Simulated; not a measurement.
# SiGe: normal modes, part 2 of 2

Aim: for SiGe, get the zone-centre phonons.

DFT PBEsol, scalar-relativistic, plane waves, PAW. Earlier steps stand in the parts before.

## 4. Zone-centre phonons by finite displacements

input.yaml reads:

```yaml
crystal:
  lattice:
    - [-3.9005968916, 0.0, 0.0]
    - [0.0, 0.0, -6.4433927881]
    - [0.0, -6.756031996, 0.0]
  atoms:
    - { symbol: Si, position: [0.0, 0.125453658, 0.3333333333] }
    - { symbol: Si, position: [0.5, 0.125453658, 0.8333333333] }
    - { symbol: Si, position: [0.5, 0.625453658, 0.1666666667] }
    - { symbol: Si, position: [0.0, 0.625453658, 0.6666666667] }
    - { symbol: Ge, position: [0.0, 0.499547342, 0.3333333333] }
    - { symbol: Ge, position: [0.5, 0.499547342, 0.8333333333] }
    - { symbol: Ge, position: [0.5, 0.999547342, 0.1666666667] }
    - { symbol: Ge, position: [0.0, 0.999547342, 0.6666666667] }
basis:
  ecutwfc: 420
kpoints:
  mp_grid: { grid: [10, 6, 6] }
hamiltonian:
  xc: pbesol
scf:
  occupations: { method: gaussian, width: 0.03 }
output:
  eigenvalues: true
phonons:
  method: fd
  supercell: [1, 1, 1]
  amplitude: 0.02
  eigenvectors: true
  dielectric: false
```

On the command line:

```console
> dft run input.yaml --threads 2 --pin off --max-ram 5120MiB --backend cpu --events-out ev --progress --plain --runs-dir out
```

Standard output:

```text
Warning: RAYON_NUM_THREADS=2 ignored (pool sized by the plan → 2); use --threads N
Engine: dft, x86_64-unknown-linux-gnu
Pseudopotentials: kind: paw
Pseudopotential: Si, paw, valence charge 4, recommended cutoff 420 eV (normal), Si.paw
Pseudopotential: Ge, paw, valence charge 14, recommended cutoff 420 eV (normal), Ge.paw
Functional definition: PBEsol
  exchange = pbesol_x
  correlation = pbesol_c
Crystal: 8 atoms, lattice volume = 169.800 Å³
Basis set: ecut = 420 eV, 3319 PW (Γ), exchange–correlation on 54×90×96 points (8 copies of the dense FFT grid, shifted against one another)
Bands: 44, of which v1, the nominal top of the filled ones, is band 36 counted from 1 (35 counted from 0)
Symmetry: 8 space group operations
k-points: 96 of 360 (time reversal used)
Non-local potential: Si, projectors of the file, l = 0: 2, l = 1: 2, l = 2: 2
Non-local potential: Ge, projectors of the file, l = 0: 2, l = 1: 2, l = 2: 3, l = 3: 1
PAW form: soft (Blöchl's): semilocal exchange-correlation on the pseudo side does not see the compensation charge
PAW frozen core: Si, regenerated for the run's functional, and the local potential with it (the file was generated under x = pbe(κ = 0.804, μ = 0.2195149727645171), c = pbe(β = 0.06672455060314922))
PAW frozen core: Ge, regenerated for the run's functional, and the local potential with it (the file was generated under x = pbe(κ = 0.804, μ = 0.2195149727645171), c = pbe(β = 0.06672455060314922))
PAW one-centre angular grid: Si, 110 points (default); XC on 64 Gauss nodes
PAW one-centre angular grid: Ge, 590 points (default); XC on 64 Gauss nodes
Initial density: superposition of atomic densities (neutral atoms: chi_scale 0, normalization atom), corrected by the library's trained network
Initial wavefunctions: pseudopotential atomic-orbital guess
Functional: x = pbesol(κ = 0.804, μ = 0.12345679012345678), c = pbesol(β = 0.046)
SCF iter   1: F=—  HF=-19499.738654 eV  |F-HF|=—  |Δ(HF+E_count)|=         —  Δρ=2.59e-3  dr2=1.37e-2  ethr=1.77e-3  ⟨swp⟩=6.8  Hψ=17361  notcnv=0  defer=16
preconditioner: auto → Resta (q_TF=auto, 2.365 Å⁻¹)  ε∞=5.0  [insulator: Δε(μ)=0.332 eV  Ē_g=8.025 eV  σ=0.030 eV  W_gap=1.00  n_scr=38 (ndim 8)  ℏωp=16.1 eV  f_vac=0.013  D(μ)=0.00/eV (n_scr^D=0)  ε∞_Penn≈5.0]
SCF iter   2: F=—  HF=-19499.732946 eV  |F-HF|=—  |Δ(HF+E_count)|=   5.71e-3  Δρ=1.63e-3  dr2=5.19e-3  ethr=1.91e-5  ⟨swp⟩=2.7  Hψ=7710  notcnv=0  defer=94
SCF iter   3: F=—  HF=-19499.732548 eV  |F-HF|=—  |Δ(HF+E_count)|=   3.98e-4  Δρ=8.43e-4  dr2=4.91e-4  ethr=7.21e-6  ⟨swp⟩=2.0  Hψ=7524  notcnv=0  defer=94
SCF iter   4: F=—  HF=-19499.731883 eV  |F-HF|=—  |Δ(HF+E_count)|=   6.65e-4  Δρ=3.68e-4  dr2=1.29e-4  ethr=6.82e-7  ⟨swp⟩=2.2  Hψ=6483  notcnv=0  defer=94
SCF iter   5: F=—  HF=-19499.731843 eV  |F-HF|=—  |Δ(HF+E_count)|=   3.91e-5  Δρ=1.39e-4  dr2=2.40e-5  ethr=1.80e-7  ⟨swp⟩=2.0  Hψ=7340  notcnv=0  defer=94
SCF iter   6: F=—  HF=-19499.731828 eV  |F-HF|=—  |Δ(HF+E_count)|=   1.53e-5  Δρ=4.43e-5  dr2=2.33e-6  ethr=3.33e-8  ⟨swp⟩=2.0  Hψ=7387  notcnv=0  defer=94
SCF iter   7: F=—  HF=-19499.731826 eV  |F-HF|=—  |Δ(HF+E_count)|=   2.24e-6  Δρ=1.18e-5  dr2=1.24e-7  ethr=3.23e-9  ⟨swp⟩=2.0  Hψ=7403  notcnv=0  defer=94
SCF iter   8: F=—  HF=-19499.731826 eV  |F-HF|=—  |Δ(HF+E_count)|=   3.09e-8  Δρ=2.01e-6  dr2=3.49e-9  ethr=1.72e-10  ⟨swp⟩=2.0  Hψ=7390  notcnv=0  defer=94
SCF iter   9: F=-19499.731826 eV  HF=-19499.731826 eV  |F-HF|=3.64e-11  |Δ(HF+E_count)|=   2.00e-9  Δρ=2.42e-7  dr2=4.09e-11  ethr=1.39e-12  ⟨swp⟩=8.8  Hψ=18063  notcnv=0
SCF 1 converged in 9 iterations: F = -19499.731826 eV  dr2 = 4.09e-11
Symmetry: 2 space group operations
k-points: 120 of 360 (time reversal used)
Initial density: handed on by an earlier stage of this run
Initial wavefunctions: those handed on with the density
iter 1 solved again at ethr=5.35e-7 eV; its pass at ethr=3.10e-3 eV (dr2=3.85e-4 eV) is discarded
[... 1 line left out ...]
preconditioner: auto → Resta (q_TF=auto, 2.365 Å⁻¹)  ε∞=5.0  [insulator: Δε(μ)=0.316 eV  Ē_g=8.031 eV  σ=0.030 eV  W_gap=1.00  n_scr=38 (ndim 8)  ℏωp=16.1 eV  f_vac=0.012  D(μ)=0.00/eV (n_scr^D=0)  ε∞_Penn≈5.0]
[... 7 lines left out ...]
SCF 2 converged in 8 iterations: F = -19499.729285 eV  dr2 = 1.79e-11
[... 2 lines left out ...]
preconditioner: auto → Resta (q_TF=auto, 2.365 Å⁻¹)  ε∞=5.0  [insulator: Δε(μ)=0.312 eV  Ē_g=8.031 eV  σ=0.030 eV  W_gap=1.00  n_scr=38 (ndim 8)  ℏωp=16.1 eV  f_vac=0.012  D(μ)=0.00/eV (n_scr^D=0)  ε∞_Penn≈5.0]
[... 5 lines left out ...]
SCF 3 converged in 6 iterations: F = -19499.729218 eV  dr2 = 1.40e-11
Symmetry: 1 space group operations
k-points: 184 of 360 (time reversal used)
[... 2 lines left out ...]
preconditioner: auto → Resta (q_TF=auto, 2.365 Å⁻¹)  ε∞=5.0  [insulator: Δε(μ)=0.331 eV  Ē_g=8.031 eV  σ=0.030 eV  W_gap=1.00  n_scr=38 (ndim 8)  ℏωp=16.1 eV  f_vac=0.012  D(μ)=0.00/eV (n_scr^D=0)  ε∞_Penn≈5.0]
[... 7 lines left out ...]
SCF 4 converged in 8 iterations: F = -19499.729355 eV  dr2 = 1.63e-11
[... 2 lines left out ...]
preconditioner: auto → Resta (q_TF=auto, 2.365 Å⁻¹)  ε∞=5.0  [insulator: Δε(μ)=0.321 eV  Ē_g=8.031 eV  σ=0.030 eV  W_gap=1.00  n_scr=38 (ndim 8)  ℏωp=16.1 eV  f_vac=0.012  D(μ)=0.00/eV (n_scr^D=0)  ε∞_Penn≈5.0]
[... 5 lines left out ...]
SCF 5 converged in 6 iterations: F = -19499.729398 eV  dr2 = 1.35e-11
[... 2 lines left out ...]
preconditioner: auto → Resta (q_TF=auto, 2.365 Å⁻¹)  ε∞=5.0  [insulator: Δε(μ)=0.318 eV  Ē_g=8.031 eV  σ=0.030 eV  W_gap=1.00  n_scr=38 (ndim 8)  ℏωp=16.1 eV  f_vac=0.011  D(μ)=0.00/eV (n_scr^D=0)  ε∞_Penn≈5.0]
[... 7 lines left out ...]
SCF 6 converged in 8 iterations: F = -19499.729358 eV  dr2 = 2.66e-11
[... 2 lines left out ...]
preconditioner: auto → Resta (q_TF=auto, 2.365 Å⁻¹)  ε∞=5.0  [insulator: Δε(μ)=0.315 eV  Ē_g=8.031 eV  σ=0.030 eV  W_gap=1.00  n_scr=38 (ndim 8)  ℏωp=16.1 eV  f_vac=0.012  D(μ)=0.00/eV (n_scr^D=0)  ε∞_Penn≈5.0]
[... 5 lines left out ...]
SCF 7 converged in 6 iterations: F = -19499.729288 eV  dr2 = 1.49e-11
[... 6 lines left out ...]
SCF iter   6: F=—  HF=-19499.729454 eV  |F-HF|=—  |Δ(HF+E_count)|=   1.83e-8  Δρ=1.39e-6  dr2=5.40e-9  ethr=1.25e-10  ⟨swp⟩=2.0  Hψ=9561  notcnv=0  defer=509
SCF iter   7: F=—  HF=-19499.729454 eV  |F-HF|=—  |Δ(HF+E_count)|=   2.49e-9  Δρ=2.97e-7  dr2=2.02e-10  ethr=7.50e-12  ⟨swp⟩=2.0  Hψ=10526  notcnv=0  defer=509
SCF iter   8: F=-19499.729454 eV  HF=-19499.729454 eV  |F-HF|=7.28e-12  |Δ(HF+E_count)|=  1.75e-10  Δρ=7.19e-8  dr2=1.36e-11  ethr=1.00e-12  ⟨swp⟩=4.2  Hψ=25095  notcnv=0
SCF 8 converged in 8 iterations: F = -19499.729454 eV  dr2 = 1.36e-11
iter 1 solved again at ethr=4.68e-9 eV; its pass at ethr=3.10e-3 eV (dr2=3.37e-6 eV) is discarded
SCF iter   1: F=—  HF=-19499.729408 eV  |F-HF|=—  |Δ(HF+E_count)|=         —  Δρ=7.25e-5  dr2=1.63e-6  ethr=4.68e-9  ⟨swp⟩=3.0  Hψ=37079  notcnv=0  defer=493
preconditioner: auto → Resta (q_TF=auto, 2.365 Å⁻¹)  ε∞=5.0  [insulator: Δε(μ)=0.333 eV  Ē_g=8.031 eV  σ=0.030 eV  W_gap=1.00  n_scr=38 (ndim 8)  ℏωp=16.1 eV  f_vac=0.012  D(μ)=0.00/eV (n_scr^D=0)  ε∞_Penn≈5.0]
SCF iter   2: F=—  HF=-19499.729410 eV  |F-HF|=—  |Δ(HF+E_count)|=   1.96e-6  Δρ=3.59e-5  dr2=4.04e-7  ethr=2.26e-9  ⟨swp⟩=2.3  Hψ=11632  notcnv=0  defer=493
SCF iter   3: F=—  HF=-19499.729410 eV  |F-HF|=—  |Δ(HF+E_count)|=   2.35e-8  Δρ=4.47e-6  dr2=1.72e-8  ethr=5.61e-10  ⟨swp⟩=2.1  Hψ=13216  notcnv=0  defer=493
SCF iter   4: F=—  HF=-19499.729410 eV  |F-HF|=—  |Δ(HF+E_count)|=   1.33e-8  Δρ=1.15e-6  dr2=1.87e-9  ethr=2.39e-11  ⟨swp⟩=2.0  Hψ=14193  notcnv=0  defer=493
SCF iter   5: F=—  HF=-19499.729410 eV  |F-HF|=—  |Δ(HF+E_count)|=  2.91e-10  Δρ=2.28e-7  dr2=1.40e-10  ethr=2.59e-12  ⟨swp⟩=2.6  Hψ=12475  notcnv=0  defer=493
SCF iter   6: F=-19499.729410 eV  HF=-19499.729410 eV  |F-HF|=3.64e-12  |Δ(HF+E_count)|=  2.55e-11  Δρ=7.95e-8  dr2=1.80e-11  ethr=1.00e-12  ⟨swp⟩=4.1  Hψ=25074  notcnv=0
SCF 9 converged in 6 iterations: F = -19499.729410 eV  dr2 = 1.80e-11
SCF converged after 9 iterations
Free energy (F): -19499.731826 eV
Harris-Foulkes:  -19499.731826 eV  (|F-HF|=3.64e-11)
Internal energy: -19499.731826 eV  (E = F + TS)
E sigma→0 (E₀):  -19499.731826 eV
Fermi energy:    7.821986 eV
--- Per-component energies (eV) ---
  E_band       = -610.787456
  E_kinetic    = 607.601726
  E_local      = -10602.700829  (includes V_loc(G=0)·N_el)
  E_nonlocal   = 1786.662082
  E_hartree    = 4655.841867
  E_xc         = -518.767279
  E_vxc        = -446.585570  (∫ρ·V_xc dr)
  E_paw        = -9914.278952  (= ΣΔE_a)
  E_vpaw       = -1267.449185  (= ΣTr[D̂ρ^β])
  E_aug_tail   = 0.001247  (compensation charges beyond the density's cutoff)
  E_ewald      = -5517.889675
  E_core_change = 3.797988  (= ΣΔE_core)
  E_smearing   = -0.000000  (= −TS)
  E_closure    = -0.000000  (closes the sum)
  Σ components = -19499.731826   (vs F -19499.731826, Δ=0.00e0)
--- Forces (eV/Å), atoms counted from 1 ---
  atom   1  Si     0.00000000     0.00001791    -0.00092359
  atom   2  Si     0.00000000     0.00001791    -0.00092359
  atom   3  Si    -0.00000000    -0.00001791    -0.00092359
  atom   4  Si    -0.00000000    -0.00001791    -0.00092359
  atom   5  Ge    -0.00000000     0.00009234     0.00092364
  atom   6  Ge    -0.00000000     0.00009234     0.00092364
  atom   7  Ge     0.00000000    -0.00009234     0.00092364
  atom   8  Ge     0.00000000    -0.00009234     0.00092364
  max |Σ_I F_I| component: 2.01e-7 eV/Å
--- Band table (eV; the first three rows and the last of 96) ---
  k-point 0: bands = ["-16.9245", "-16.9208", "-16.9207", "-16.9200", "-16.9175", "-16.9175", "-16.9151", "-16.9147", "-16.9146", "-16.9131", "-16.9093", "-16.9083", "-16.8938", "-16.8920", "-16.8919", "-16.8907", "-16.8883", "-16.8880", "-16.8880", "-16.8846", "-5.0271", "-2.9441", "-2.8655", "-1.4866", "-0.3834", "0.1440", "1.2368", "2.8711", "4.4680", "4.6122", "6.0638", "6.0638", "6.1182", "7.3328", "7.6490", "7.6490", "7.9960", "8.0525", "9.1264", "9.6098", "9.6776", "9.6777", "10.3040", "10.8359"]
  k-point 1: bands = ["-16.9242", "-16.9208", "-16.9203", "-16.9198", "-16.9176", "-16.9171", "-16.9155", "-16.9145", "-16.9142", "-16.9133", "-16.9097", "-16.9087", "-16.8937", "-16.8921", "-16.8918", "-16.8906", "-16.8886", "-16.8883", "-16.8878", "-16.8849", "-4.9485", "-3.2698", "-2.7865", "-1.3639", "-0.4755", "0.1783", "1.7404", "2.7440", "4.5408", "4.8966", "5.2906", "5.8897", "6.1897", "6.7848", "7.1983", "7.4889", "8.0723", "8.6627", "9.4895", "9.6791", "9.7458", "9.9233", "10.6957", "10.8979"]
  k-point 2: bands = ["-16.9234", "-16.9213", "-16.9194", "-16.9193", "-16.9179", "-16.9164", "-16.9161", "-16.9139", "-16.9137", "-16.9129", "-16.9108", "-16.9097", "-16.8934", "-16.8925", "-16.8913", "-16.8902", "-16.8895", "-16.8888", "-16.8872", "-16.8856", "-4.7151", "-3.8302", "-2.5525", "-1.6979", "-0.0928", "0.2494", "2.6651", "2.7895", "4.0875", "4.7539", "5.4059", "5.5012", "5.5126", "6.3986", "6.7992", "7.1224", "8.2779", "8.8001", "9.8142", "9.8636", "10.4555", "10.6258", "10.8596", "10.9817"]
  k-point 95: bands = ["-16.9231", "-16.9231", "-16.9231", "-16.9231", "-16.9117", "-16.9117", "-16.9117", "-16.9117", "-16.9105", "-16.9105", "-16.9105", "-16.9105", "-16.8918", "-16.8918", "-16.8918", "-16.8918", "-16.8867", "-16.8867", "-16.8867", "-16.8867", "-2.3006", "-2.3006", "-2.3006", "-2.3006", "0.0356", "0.0356", "0.0356", "0.0356", "5.0417", "5.0417", "5.0417", "5.0417", "5.1252", "5.1252", "5.1252", "5.1252", "8.2632", "8.2632", "8.2632", "8.2632", "9.4208", "9.4208", "9.4208", "9.4208"]
--- Phonons: 8 displaced members + reference (amplitude 0.02 Å, Σ member SCF iterations 56) ---
  symmetry images taken by strict's conditions (phonons.symmetry_images: auto; settled by no image being taken that strict refuses)
  ASR residual: 1.220e-4 → 0.000e0 eV/Å²; symmetrization residual: 3.274e-3 eV/Å²
  largest component of a force at the reference: 9.2e-4 eV/Å
  ASR residual per site (eV/Å²): 1.22e-4 1.22e-4 1.22e-4 1.22e-4 1.11e-4 1.11e-4 1.11e-4 1.11e-4
  Γ frequencies (cm⁻¹): 0.00 0.00 0.00 67.32 67.61 72.10 86.22 117.89 135.42 198.96 216.41 230.26 356.19 361.32 372.80 380.25 382.95 389.18 392.87 392.94 403.54 403.67 403.71 403.87
  density of states and harmonic sums: on the 16×10×9 q-mesh, interpolated from the force constants of a 1×1×1 supercell (no non-analytic term)
  largest difference from the sums on the solved wave vectors: F 3.35e-1 eV, S 5.93e-4 and C_V 2.58e-4 eV/K
  zero-point energy: 0.389099 eV/cell   skipped modes (ω ≤ 0): 3   left out of the sums: 8.68e-5 of the cell's modes: C_V's classical limit lies that fraction below 3 k_B per atom; for a crystal, a wire or a layer, F and S can be off by more, and a phonons.interpolated_qmesh denser along its periods is the remedy for the sampling
```

Wall time 3.3 min (2 threads of Intel Xeon 6975P-C (Granite Rapids), shared host); peak memory 1.3 GiB.

Wavenumbers in cm⁻¹, from the file of eigenvectors (i: imaginary; no LO–TO term): 1: 0, 2: 0, 3: 0, 4: 67, 5: 68, 6: 72, 7: 86, 8: 118, 9: 135, 10: 199, 11: 216, 12: 230, 13: 356, 14: 361, 15: 373, 16: 380, 17: 383, 18: 389, 19: 393, 20: 393, 21: 404, 22: 404, 23: 404, 24: 404. The cell doubles the primitive one, so its zone centre also holds the primitive cell's point q = (0, 1/2, 0). Three modes near zero are the rigid translations.

## 5. Summary of results

What follows sums up all 2 parts.

| quantity | value |
| --- | --- |
| modes | 24 from 0 to 404 cm⁻¹ |
| step 3, run with eigensolver.kind davidson (against step 2) | 0.0 meV/atom |

In words: No mode of this cell is imaginary beyond 10 cm⁻¹; other wave vectors were not probed.
